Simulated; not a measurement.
# GePH (singlet): correlated methods under varied settings, part 2 of 2

Gaussian basis; the settings change from run to run. The steps go on from the part before.

### Step 8. CCSD on RHF/cc-pVTZ-DK

Contents of in.yaml:

```yaml
crystal:
  periodic: [false, false, false]
  atoms:
    - {symbol: Ge, position_ang: [0.000000, -0.031660, 0.685831]}
    - {symbol: P, position_ang: [0.000000, 0.023387, -1.634127]}
    - {symbol: H, position_ang: [0.000000, 1.562951, 0.790027]}
basis:
  gaussian: {orbitals: cc-pVTZ-DK}
magnetization: {spin_polarized: false}
correlation: {method: ccsd, electrons: outside_noble_gas}
scf: {lower_state_search: light}
```

Started as:

```
$ dft run in.yaml --threads 1 --pin off --events-out ev --progress --plain --max-ram 2393MiB
```

What it wrote:

```text
Functional definition: HF
  name "HF"
  cite "Fock, Z. Phys. 61, 126 (1930) doi:10.1007/BF01340294"
  parent pbe
  exchange = exact_x
  correlation = 0
558 factors; integrals over basis functions are off by at most 1.3e-3 eV
mean field evaluation 1: about -66371.8859 eV, gradient 1.0e1 eV
mean field evaluation 2: about -66371.9846 eV, gradient 1.0e1 eV
mean field evaluation 4: about -66372.8566 eV, gradient 2.8e0 eV
mean field evaluation 8: about -66373.0470 eV, gradient 8.7e-1 eV
mean field evaluation 16: about -66373.0847 eV, gradient 1.5e-4 eV
mean field evaluation 32: about -66360.2891 eV, gradient 2.8e1 eV
mean field evaluation 64: about -66373.0164 eV, gradient 2.0e0 eV
mean field evaluation 96: about -66369.5338 eV, gradient 6.1e-3 eV
mean field evaluation 128: about -66371.3924 eV, gradient 1.1e-1 eV
mean field -66373.08467352 eV, -2439.1658724592 hartree, gradient 2.4e-6 eV, S^2 0.000000; 5 other end points of the search recorded, 0 dependent functions left out; unrestricted orbitals would lower it
determinant -66373.08467352 eV, -2439.1658724592 hartree, with singles and doubles -66380.27021380 eV, -2439.4299361939 hartree
determinant -66371.39260981 eV, -2439.1036902647 hartree, with singles and doubles -66378.33888270 eV, -2439.3589610851 hartree
19 core orbitals not correlated: weight in the atoms' cores, before any rotation towards them, 1.000 or more for the frozen orbitals, at most 0.000 for the correlated occupied ones
reference -66373.08467352 eV, -2439.1658724592 hartree; 5, 5 occupied and 67, 67 virtual orbitals, 558 factors
second order -5.99407511 eV of doubles, -0.00000000 eV of singles
cycle   1  -7.07329828 eV  change   -2.8e-1 eV  update   3.3e-2
cycle   2  -7.09402753 eV  change   -2.1e-2 eV  update   1.3e-2
cycle   3  -7.09908974 eV  change   -5.1e-3 eV  update   9.5e-3
cycle   4  -7.10773939 eV  change   -8.6e-3 eV  update   7.3e-3
cycle   5  -7.11880954 eV  change   -1.1e-2 eV  update   4.7e-3
cycle   6  -7.12295015 eV  change   -4.1e-3 eV  update   2.6e-3
cycle   7  -7.12354252 eV  change   -5.9e-4 eV  update   1.3e-3
cycle   8  -7.12405392 eV  change   -5.1e-4 eV  update   7.5e-4
cycle   9  -7.12380128 eV  change    2.5e-4 eV  update   3.7e-4
cycle  10  -7.12352360 eV  change    2.8e-4 eV  update   1.6e-4
cycle  11  -7.12348187 eV  change    4.2e-5 eV  update   8.1e-5
cycle  12  -7.12344410 eV  change    3.8e-5 eV  update   3.2e-5
cycle  13  -7.12344138 eV  change    2.7e-6 eV  update   1.1e-5
cycle  14  -7.12343522 eV  change    6.2e-6 eV  update   4.9e-6
WARN: the results are in doubt because among natural orbitals full CI differs from the method by -0.109 eV
Total energy: -66380.20810874 eV, -2439.4276538750 hartree
Relativity: scalar
In doubt: among natural orbitals full CI differs from the method by -0.109 eV
```

It took 4.2 s on 1 thread of Arm Neoverse V2, shared host.

From the report: correlation -7.1234 eV; T1 0.073; largest double amplitude 0.09. Mind the lines of doubt at the end of the log.

### Step 9. CCSD on UHF/STO-3G

in.yaml, as its differences from that of step 8:

```diff
@@ -7,5 +7,5 @@
 basis:
-  gaussian: {orbitals: cc-pVTZ-DK}
-magnetization: {spin_polarized: false}
+  gaussian: {orbitals: STO-3G}
+magnetization: {spin_polarized: true, initial_magnetization: 0}
+hamiltonian: {pseudopotentials: {relativity: none}}
 correlation: {method: ccsd, electrons: outside_noble_gas}
-scf: {lower_state_search: light}
```

Launched as before.

What it wrote:

```text
Functional definition: HF
  name "HF"
  cite "Fock, Z. Phys. 61, 126 (1930) doi:10.1007/BF01340294"
  parent pbe
  exchange = exact_x
  correlation = 0
282 factors; integrals over basis functions are off by at most 1.4e-5 eV
mean field evaluation 1: about -65010.0091 eV, gradient 5.0e0 eV
mean field evaluation 2: about -65010.0150 eV, gradient 5.0e0 eV
mean field evaluation 4: about -65010.5469 eV, gradient 1.3e0 eV
mean field evaluation 8: about -65010.6385 eV, gradient 8.0e-3 eV
mean field evaluation 16: about -65010.6393 eV, gradient 6.5e-2 eV
mean field evaluation 32: about -65011.8600 eV, gradient 9.4e-1 eV
mean field evaluation 64: about -65011.3442 eV, gradient 7.7e-6 eV
mean field evaluation 96: about -65011.6625 eV, gradient 3.0e0 eV
mean field evaluation 128: about -65011.6187 eV, gradient 7.4e-3 eV
mean field evaluation 160: about -65011.3442 eV, gradient 7.6e-4 eV
mean field evaluation 192: about -65011.6187 eV, gradient 1.8e-4 eV
mean field evaluation 224: about -65011.2963 eV, gradient 8.5e-1 eV
mean field evaluation 256: about -65010.1788 eV, gradient 8.5e-2 eV
mean field evaluation 288: about -65010.6286 eV, gradient 2.7e-1 eV
mean field evaluation 320: about -65008.9578 eV, gradient 5.5e0 eV
mean field evaluation 352: about -65010.6388 eV, gradient 1.1e-1 eV
mean field evaluation 384: about -65008.7568 eV, gradient 4.4e0 eV
mean field evaluation 416: about -65011.3442 eV, gradient 2.5e-4 eV
mean field evaluation 448: about -65009.8446 eV, gradient 2.2e0 eV
mean field evaluation 480: about -65008.5416 eV, gradient 3.9e-3 eV
mean field evaluation 512: about -65006.8230 eV, gradient 3.0e0 eV
mean field evaluation 544: about -65010.3477 eV, gradient 4.7e-1 eV
mean field evaluation 576: about -65010.4695 eV, gradient 1.6e0 eV
mean field evaluation 608: about -65010.7821 eV, gradient 2.0e-1 eV
mean field -65011.93138113 eV, -2389.1444115865 hartree, gradient 3.0e-6 eV, S^2 1.828074; 21 other end points of the search recorded, 0 dependent functions left out
determinant -65011.93138113 eV, -2389.1444115865 hartree, with singles and doubles -65013.54472396 eV, -2389.2037008423 hartree
determinant -65011.61865247 eV, -2389.1329190204 hartree, with singles and doubles -65013.58941679 eV, -2389.2053432733 hartree
determinant -65011.34415443 eV, -2389.1228314037 hartree, with singles and doubles -65013.29854724 eV, -2389.1946540146 hartree
determinant -65010.78303498 eV, -2389.1022106441 hartree, with singles and doubles -65013.59545356 eV, -2389.2055651204 hartree
determinant -65010.63943519 eV, -2389.0969334490 hartree, with singles and doubles -65013.47226643 eV, -2389.2010380772 hartree
determinant -65010.63850478 eV, -2389.0968992570 hartree, with singles and doubles -65013.48454999 eV, -2389.2014894895 hartree
determinant -65010.63690137 eV, -2389.0968403331 hartree, with singles and doubles -65013.50614816 eV, -2389.2022832076 hartree
determinant -65010.17918107 eV, -2389.0800194223 hartree, with singles and doubles -65012.71163233 eV, -2389.1730852896 hartree
determinant -65009.69422943 eV, -2389.0621977781 hartree, with singles and doubles -65012.63033960 eV, -2389.1700978367 hartree
determinant -65009.65014575 eV, -2389.0605777327 hartree, with singles and doubles -65011.17996941 eV, -2389.1167977155 hartree
determinant -65009.52662393 eV, -2389.0560383897 hartree, with singles and doubles -65011.01559335 eV, -2389.1107570067 hartree
determinant -65009.11606507 eV, -2389.0409506300 hartree, with singles and doubles -65010.89332617 eV, -2389.1062637705 hartree
determinant -65008.54161597 eV, -2389.0198400149 hartree, with singles and doubles -65010.47085402 eV, -2389.0907382054 hartree
determinant -65008.50410239 eV, -2389.0184614163 hartree, with singles and doubles -65010.45078548 eV, -2389.0900007001 hartree
determinant -65011.93138113 eV, -2389.1444115865 hartree, with singles and doubles -65013.71084108 eV, -2389.2098055339 hartree
determinant -65011.61865247 eV, -2389.1329190204 hartree, with singles and doubles -65013.68572946 eV, -2389.2088826988 hartree
determinant -65011.34415443 eV, -2389.1228314037 hartree, with singles and doubles -65013.56420437 eV, -2389.2044167339 hartree
determinant -65010.78303498 eV, -2389.1022106441 hartree, with singles and doubles -65013.63529075 eV, -2389.2070291105 hartree
determinant -65010.63943519 eV, -2389.0969334490 hartree, with singles and doubles -65013.55991430 eV, -2389.2042590767 hartree
determinant -65010.63850478 eV, -2389.0968992570 hartree, with singles and doubles -65013.56130505 eV, -2389.2043101858 hartree
determinant -65010.63690137 eV, -2389.0968403331 hartree, with singles and doubles -65013.75854163 eV, -2389.2115584965 hartree
determinant -65010.17918107 eV, -2389.0800194223 hartree, with singles and doubles -65012.90860802 eV, -2389.1803240127 hartree
determinant -65009.69422943 eV, -2389.0621977781 hartree, with singles and doubles -65012.80250983 eV, -2389.1764249761 hartree
determinant -65009.65014575 eV, -2389.0605777327 hartree, with no singles and doubles
determinant -65009.52662393 eV, -2389.0560383897 hartree, with singles and doubles -65011.12483734 eV, -2389.1147716492 hartree
determinant -65009.11606507 eV, -2389.0409506300 hartree, with singles and doubles -65010.82612316 eV, -2389.1037941057 hartree
determinant -65008.54161597 eV, -2389.0198400149 hartree, with singles and doubles -65010.85462395 eV, -2389.1048414903 hartree
determinant -65008.50410239 eV, -2389.0184614163 hartree, with singles and doubles -65010.68012344 eV, -2389.0984287147 hartree
19 core orbitals not correlated, not the lowest: weight in the atoms' cores, before any rotation towards them, 0.904 or more for the frozen orbitals, at most 0.085 for the correlated occupied ones
reference -65011.93138113 eV, -2389.1444115865 hartree; 5, 5 occupied and 4, 4 virtual orbitals, 282 factors
second order -0.84804227 eV of doubles, -0.00000000 eV of singles
cycle   1  -1.77945858 eV  change    1.4e-6 eV  update   4.5e-6
cycle   2  -1.77945631 eV  change    2.3e-6 eV  update   3.8e-6
cycle   3  -1.77945539 eV  change    9.2e-7 eV  update   2.1e-6
cycle   4  -1.77945423 eV  change    1.2e-6 eV  update   1.4e-6
cycle   5  -1.77945178 eV  change    2.5e-6 eV  update   1.1e-6
cycle   6  -1.77945003 eV  change    1.8e-6 eV  update   8.0e-7
WARN: the results are in doubt because among natural orbitals full CI differs from the method by -0.182 eV
Total energy: -65013.71083115 eV, -2389.2098051689 hartree
In doubt: among natural orbitals full CI differs from the method by -0.182 eV
```

It took 4.2 s on 1 thread of Arm Neoverse V2, shared host.

From the report: ⟨S²⟩ of the determinant 1.828 (pure singlet: 0.00); correlation -1.7795 eV; T1 0.107; largest double amplitude 0.32. The determinant is far from a pure spin state, so its energy mixes those of several spin states (harmless only where they are near-degenerate, as at dissociation). Mind the lines of doubt at the end of the log.

### Step 10. CASSCF(8,6)/def2-SVP

Contents of in.yaml:

```yaml
crystal:
  periodic: [false, false, false]
  atoms:
    - {symbol: Ge, position_ang: [0.000000, -0.031660, 0.685831]}
    - {symbol: P, position_ang: [0.000000, 0.023387, -1.634127]}
    - {symbol: H, position_ang: [0.000000, 1.562951, 0.790027]}
basis:
  gaussian: {orbitals: def2-SVP}
correlation: {active_space: {window: {electrons: 8, orbitals: 6}, states: [{multiplicity: 1, weights: [1, 1, 0.5]}]}}
```

Launched as before.

What it wrote:

```text
Functional definition: HF
  name "HF"
  cite "Fock, Z. Phys. 61, 126 (1930) doi:10.1007/BF01340294"
  parent pbe
  exchange = exact_x
  correlation = 0
876 factors; integrals over basis functions are off by at most 2.2e-7 eV
mean field evaluation 1: about -65747.8966 eV, gradient 8.7e0 eV
mean field evaluation 2: about -65747.9053 eV, gradient 8.7e0 eV
mean field evaluation 4: about -65748.6059 eV, gradient 2.5e0 eV
mean field evaluation 8: about -65748.7809 eV, gradient 3.9e-1 eV
mean field evaluation 16: about -65736.3353 eV, gradient 2.7e1 eV
mean field evaluation 32: about -65748.7895 eV, gradient 1.6e-6 eV
mean field -65748.78951543 eV, -2416.2234485620 hartree, gradient 1.8e-6 eV, S^2 0.000000; 4 other end points of the search recorded, 0 dependent functions left out
reference -65748.78951543 eV, -2416.2234485620 hartree; 24, 24 occupied and 31, 31 virtual orbitals, 876 factors
state -65749.92666348 eV, -2416.2652379821 hartree
state -65748.85817106 eV, -2416.2259716096 hartree
state -65748.57842832 eV, -2416.2156912536 hartree
Total energy: -65749.22961948 eV, -2416.2396220874 hartree
```

It took 4.9 s on 1 thread of Arm Neoverse V2, shared host.

From the report: 225 determinants; active occupations (of the averaged states) 2.00, 1.98, 1.74, 1.46, 0.67, 0.16.

### Step 11. The runs in one table

 † marks a result that the program doubts.

| level | correlated | functions | energy (eV) | time |
| --- | --- | --- | --- | --- |
| BCCD(T)/cc-pVDZ (on B3LYP orbitals) | valence | 50 | -65764.9297 | 2.4 s |
| BCCD(T) on RHF/cc-pVDZ † | valence | 50 | -65764.9914 | 4.1 s |
| CCSD/STO-3G (on PBE orbitals) † | valence | 28 | -65013.3695 | 5.5 s |
| BCCD(T)/cc-pVDZ (on r2SCAN orbitals) | valence | 50 | -65764.9504 | 3.4 s |
| CASSCF(10,7)/cc-pVDZ |  | 50 | -65759.4549 | 1.4 s |
| NEVPT2(6,6)/STO-3G | outside noble gas | 28 | -65013.5759 | 0.48 s |
| CCSD on RHF/cc-pVTZ-DK † | outside noble gas | 91 | -66380.2081 | 4.2 s |
| CCSD on UHF/STO-3G † | outside noble gas | 28 | -65013.7108 | 4.2 s |
| CASSCF(8,6)/def2-SVP (mean of several states) |  | 55 | -65749.2296 | 4.9 s |

### Step 12. Outcome

What follows sums up all 2 parts.

| quantity | value |
| --- | --- |
| runs | 9 |
| quickest | NEVPT2(6,6)/STO-3G, 0.48 s |
| slowest | CCSD/STO-3G (on PBE orbitals) †, 5.5 s |

What this shows: Total energies in different bases, with other cores or another treatment of relativity can't be set against each other. CCSD/STO-3G (on PBE orbitals) † took 12 times as long as NEVPT2(6,6)/STO-3G; the jobs differ in more than the method.
